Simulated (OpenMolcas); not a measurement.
**Rh²⁺ among point charges: CASSCF levels and susceptibility**

Aim: the splitting of the states of Rh²⁺ in the field of 6 point charges, its lowest levels with spin-orbit coupling and its magnetic susceptibility.

Program: OpenMolcas 26.06. Level of theory: state-averaged CASSCF, spin-orbit coupling by RASSI with atomic mean-field integrals. These are calculated values, not measurements, unless marked.

1 further run of the same task is left out (it didn't finish).

**1. The atom as given**

```
Species                           : Rh²⁺ (rhodium, Z = 45, 43 electrons)
Basis                             : ANO-RCC-VDZP [6s5p3d1f], 43 functions
Scalar Hamiltonian                : DKH2, point nucleus
Inactive shells                   : 1s 2s 2p 3s 3p 3d 4s 4p
Active space                      : 7 electrons in 5 orbitals (4d)
Some configurations of this space : 4d⁷
Orbitals                          : optimised for each spin and parity, averaged over all roots
```

The outer shells:

4d7
```
4d [↑↓][↑↓][↑ ][↑ ][↑ ]
```

The ion sits among 6 point charges of -1.7 e arranged as a trigonal antiprism (D3d), 1.65 Å from the ion, with a polar angle of 59.7° against the regular 54.74°. The active orbitals were held to one l.

The work runs as a chain of OpenMolcas steps in one folder; each step below is one input file. Labels, J, g values, rates, χT and fits are worked out afterwards by a script from the matrices that RASSI stores. The input lists half of the charges; inversion (Group=XYZ) makes the rest.

**2. Basis and integrals**

Contents of a.inp:

```
&GATEWAY
Coord
1

Rh 0.0 0.0 0.0
Basis=ANO-RCC-VDZP
Group=XYZ
NoMove
AngMom=0.0 0.0 0.0
AMFI
XField
3 Angstrom 0
0.000000 1.424048 0.833420 -1.700000
1.233261 -0.712024 0.833420 -1.700000
1.233261 0.712024 -0.833420 -1.700000
&SEWARD
```

Run with:

```console
> OMP_NUM_THREADS=1 MOLCAS_MEM=1689 MOLCAS_PROJECT=a pymolcas a.inp > a.log
```

Output:

```text
Basis set label: RH.ANO-RCC...6S5P3D1F.

      Electronic valence basis set:
      ------------------
      Associated Effective Charge  45.000000 au
      Associated Actual Charge     45.000000 au
      Nuclear Model: Point charge

      Shell  nPrim  nBasis  Cartesian Spherical Contaminant
         s      21       6        X
         p      18       5        X
         d      13       3                 X
         f       6       1                 X
                  Relativistic Douglas-Kroll-Hess integrals:
                    - DKH order of Hamiltonian: 2
                    - DKH order of Properties : 0
                  Atomic mean-field integrals
```

**3. Reference wave functions, quartets of even parity, 10 roots**

Contents of a.inp:

```
&RASSCF
FileOrb=start.orb
Symmetry=1
Spin=4
nActEl=7 0 0
Inactive=9 9
Ras2=5 0
CIRoot=10 10 1
SDav=10
CIMx=300
Iter=120 100
PrWF=0.3
OrbListing=Nothing
MaxOrb=0
SupSym
1
15 4 5 6 7 8 10 11 12 13 14 17 18 19 20 21
0
>>> COPY $Project.JobIph JOB001
```

start.orb holds the contracted functions of the basis, ordered by shell, or the orbitals of the step before.

Output:

```text
Wave function specifications:
      -----------------------------

      Number of closed shell electrons          36
      Number of electrons in active shells       7
      Max number of holes in RAS1 space          0
      Max nr of electrons in RAS3 space          0
      Number of inactive orbitals               18
      Number of active orbitals                  5
      Number of secondary orbitals              20
      Spin quantum number                      1.5
      State symmetry                             1
Orbital specifications:
      -----------------------

      Symmetry species                           1   2
                                                ag  au
      Frozen orbitals                            0   0
      Inactive orbitals                          9   9
      Active orbitals                            5   0
      RAS1 orbitals                              0   0
      RAS2 orbitals                              5   0
      RAS3 orbitals                              0   0
      Secondary orbitals                         7  13
      Deleted orbitals                           0   0
      Number of basis functions                 21  22
      Number of CSFs                            10
      Number of root(s) required                10
      Iter CI   SX   CI       RASSCF       Energy    max ROT     max BLB   max BLB  Level Ln srch  Step   QN
          iter iter root      energy       change     param      element    value   shift minimum  type update
 Nr of preliminary CI iterations:   1
      Total energies have been shifted. Add                -4000.00 au
        1   1    7    0  -786.19273014    0.00E+00   8.27E-02   11  18 1  1.55E-01*  0.00   0.00    SX    NO
        2   1    8    0  -786.25041196   -5.77E-02*  6.81E-02    9  15 2  1.03E-01*  0.00   0.00    SX    NO
        3   1    7    0  -786.26034535   -9.93E-03*  3.45E-02    8  14 2 -7.03E-02*  0.00   0.00    SX    NO
        4   1    7    0  -786.26427258   -3.93E-03*  2.78E-02    9  15 2  4.95E-02*  0.00   0.00    SX    NO
        5   1    7    0  -786.26599022   -1.72E-03*  1.11E-02    8  14 2 -3.57E-02*  0.00   0.58    LS   YES
        6   1    6    0  -786.26791941   -1.93E-03*  7.40E-04   11  18 1  1.86E-03*  0.00   1.05    QN   YES
        7   1    5    0  -786.26792859   -9.18E-06* -2.35E-04   10  20 1 -3.12E-04*  0.00   1.14    QN   YES
        8   1    4    0  -786.26792896   -3.68E-07*  2.91E-05   12  19 1 -4.96E-05   0.00   1.09    QN   YES
        9   1    3    0  -786.26792896   -5.21E-09   2.26E-06   10  17 1 -4.34E-06   0.00   1.04    QN   YES
      Convergence after  9 iterations
       10   1    3    0  -786.26792896   -3.55E-11   2.26E-06   10  17 1 -4.64E-07   0.00   1.04    QN   YES
      Natural orbitals and occupation numbers for root  1
      sym 1:   1.991171   1.000000   1.008829   1.991171   1.008829
      Natural orbitals and occupation numbers for root  2
      sym 1:   1.991171   1.000000   1.991171   1.008829   1.008829
      Natural orbitals and occupation numbers for root  3
      sym 1:   1.000065   1.999935   1.000000   1.999935   1.000065
::    RASSCF root number  1 Total energy:  -4786.36831092
::    RASSCF root number  2 Total energy:  -4786.36831081
::    RASSCF root number  3 Total energy:  -4786.35650911
::    RASSCF root number  4 Total energy:  -4786.27383485
::    RASSCF root number  5 Total energy:  -4786.27383470
::    RASSCF root number  6 Total energy:  -4786.25536035
::    RASSCF root number  7 Total energy:  -4786.21866876
::    RASSCF root number  8 Total energy:  -4786.21866874
::    RASSCF root number  9 Total energy:  -4786.20811826
::    RASSCF root number 10 Total energy:  -4786.13767309
```

**4. CASSCF: doublets of even parity, 40 roots**

Contents of a.inp:

```
&RASSCF
FileOrb=start.orb
Symmetry=1
Spin=2
nActEl=7 0 0
Inactive=9 9
Ras2=5 0
CIRoot=40 40 1
SDav=40
CIMx=300
Iter=120 100
PrWF=0.3
OrbListing=Nothing
MaxOrb=0
SupSym
1
15 4 5 6 7 8 10 11 12 13 14 17 18 19 20 21
0
>>> COPY $Project.JobIph JOB002
```

Output:

```text
Wave function specifications:
      -----------------------------

      Number of closed shell electrons          36
      Number of electrons in active shells       7
      Max number of holes in RAS1 space          0
      Max nr of electrons in RAS3 space          0
      Number of inactive orbitals               18
      Number of active orbitals                  5
      Number of secondary orbitals              20
      Spin quantum number                      0.5
      State symmetry                             1
Orbital specifications:
      -----------------------

      Symmetry species                           1   2
                                                ag  au
      Frozen orbitals                            0   0
      Inactive orbitals                          9   9
      Active orbitals                            5   0
      RAS1 orbitals                              0   0
      RAS2 orbitals                              5   0
      RAS3 orbitals                              0   0
      Secondary orbitals                         7  13
      Deleted orbitals                           0   0
      Number of basis functions                 21  22
      Number of CSFs                            40
      Number of root(s) required                40
      Iter CI   SX   CI       RASSCF       Energy    max ROT     max BLB   max BLB  Level Ln srch  Step   QN
          iter iter root      energy       change     param      element    value   shift minimum  type update
 Nr of preliminary CI iterations:   1
      Total energies have been shifted. Add                -4000.00 au
        1   1    6    0  -786.17924184    0.00E+00  -5.94E-03   11  18 1 -9.91E-03*  0.00   0.00    SX    NO
        2   1    7    0  -786.17938186   -1.40E-04*  2.92E-03    7  15 2 -7.86E-03*  0.00   0.00    SX    NO
        3   1    6    0  -786.17941459   -3.27E-05*  2.38E-03    8  13 2  4.64E-03*  0.00   0.00    SX    NO
        4   1    6    0  -786.17943103   -1.64E-05*  1.70E-03    8  13 2 -3.59E-03*  0.00   0.00    SX    NO
        5   1    6    0  -786.17943995   -8.92E-06*  7.20E-04    8  13 2  2.61E-03*  0.00   0.58    LS   YES
        6   1    4    0  -786.17945042   -1.05E-05*  7.97E-06   11  18 1 -1.70E-05   0.00   1.00    QN   YES
        7   1    3    0  -786.17945042   -8.03E-10   1.53E-06    7  12 2  2.67E-06   0.00   1.19    QN   YES
      Convergence after  7 iterations
        8   1    3    0  -786.17945042   -2.64E-11   1.53E-06   12  19 1  1.83E-07   0.00   1.19    QN   YES
      Natural orbitals and occupation numbers for root  1
      sym 1:   1.983709   1.992905   0.042789   1.979652   1.000946
      Natural orbitals and occupation numbers for root  2
      sym 1:   1.988734   1.977261   1.001008   1.990237   0.042760
      Natural orbitals and occupation numbers for root  3
      sym 1:   1.990006   1.146054   0.937927   1.891552   1.034460
::    RASSCF root number  1 Total energy:  -4786.37811125
::    RASSCF root number  2 Total energy:  -4786.37811109
::    RASSCF root number  3 Total energy:  -4786.30242535
::    RASSCF root number  4 Total energy:  -4786.30242523
::    RASSCF root number  5 Total energy:  -4786.29107646
::    RASSCF root number  6 Total energy:  -4786.29106912
::    RASSCF root number  7 Total energy:  -4786.29025859
::    RASSCF root number  8 Total energy:  -4786.29025846
::    RASSCF root number  9 Total energy:  -4786.27121917
::    RASSCF root number 10 Total energy:  -4786.26781521
::    RASSCF root number 11 Total energy:  -4786.26781520
::    RASSCF root number 12 Total energy:  -4786.22138744
::    RASSCF root number 13 Total energy:  -4786.21444399
::    RASSCF root number 14 Total energy:  -4786.21444381
::    RASSCF root number 15 Total energy:  -4786.20646623
::    RASSCF root number 16 Total energy:  -4786.20141857
::    RASSCF root number 17 Total energy:  -4786.20141839
::    RASSCF root number 18 Total energy:  -4786.19727212
::    RASSCF root number 19 Total energy:  -4786.19431485
::    RASSCF root number 20 Total energy:  -4786.19431473
::    RASSCF root number 21 Total energy:  -4786.17261538
::    RASSCF root number 22 Total energy:  -4786.17261535
::    RASSCF root number 23 Total energy:  -4786.16944178
::    RASSCF root number 24 Total energy:  -4786.15326763
::    RASSCF root number 25 Total energy:  -4786.15247670
::    RASSCF root number 26 Total energy:  -4786.15247668
::    RASSCF root number 27 Total energy:  -4786.14578450
::    RASSCF root number 28 Total energy:  -4786.14578427
::    RASSCF root number 29 Total energy:  -4786.14374721
::    RASSCF root number 30 Total energy:  -4786.12651620
```

(Part 1 of 2 ends here.)

Cost: the OpenMolcas run behind this took 6.5 s (wall time) on one thread of AMD EPYC 9R45 (Zen 5). The host was shared with other jobs.
